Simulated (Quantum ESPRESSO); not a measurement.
The system is TaF3.

```
Ta F
1.0
     3.90120    0.00000    0.00000
     0.00000    3.90120    0.00000
     0.00000    0.00000    3.90120
Ta F
1 3
Direct
  0.00000 0.00000 0.00000
  0.50000 0.00000 0.00000
  0.00000 0.50000 0.00000
  0.00000 0.00000 0.50000
```

Base run:

| Property | Result |
| --- | --- |
| Program | Quantum ESPRESSO 7.5 |
| Functional | PBE |
| Potentials or basis | SSSP 1.3 efficiency PBE |
| Cutoff | 748 eV |
| Density cutoff | 5987 eV |
| k mesh | 5 × 5 × 5 |
| Occupations | gaussian, width 0.05 eV |
| Spin | no spin polarisation |
| Hubbard terms | Ta d U = 5 eV |

Its results: band gap on the k mesh none (metal or under the smearing width); pressure 28.5 GPa.

Task: The run is repeated on the same cell with these changes: spin from no spin polarisation to collinear spin, ferromagnetic start; magnetic state asked for from nm to fm. What comes out?

Result: Band gap on the k mesh none (metal or under the smearing width); pressure 34.9 GPa; net moment 2.00 μB per cell; site moments Ta +0.80; F +0.01 μB.

Caveats: the pressure on the cell as given is tens of GPa; U without spin polarisation on a metal has little footing (some runs).

Timing: of two timed runs behind this (PBE+U single point; inputs of 4 atoms), the shorter took 12 s of wall time and the longer 22 s, on 2 MPI ranks of Arm Neoverse V2. The hosts were shared with other jobs, which can slow a run.
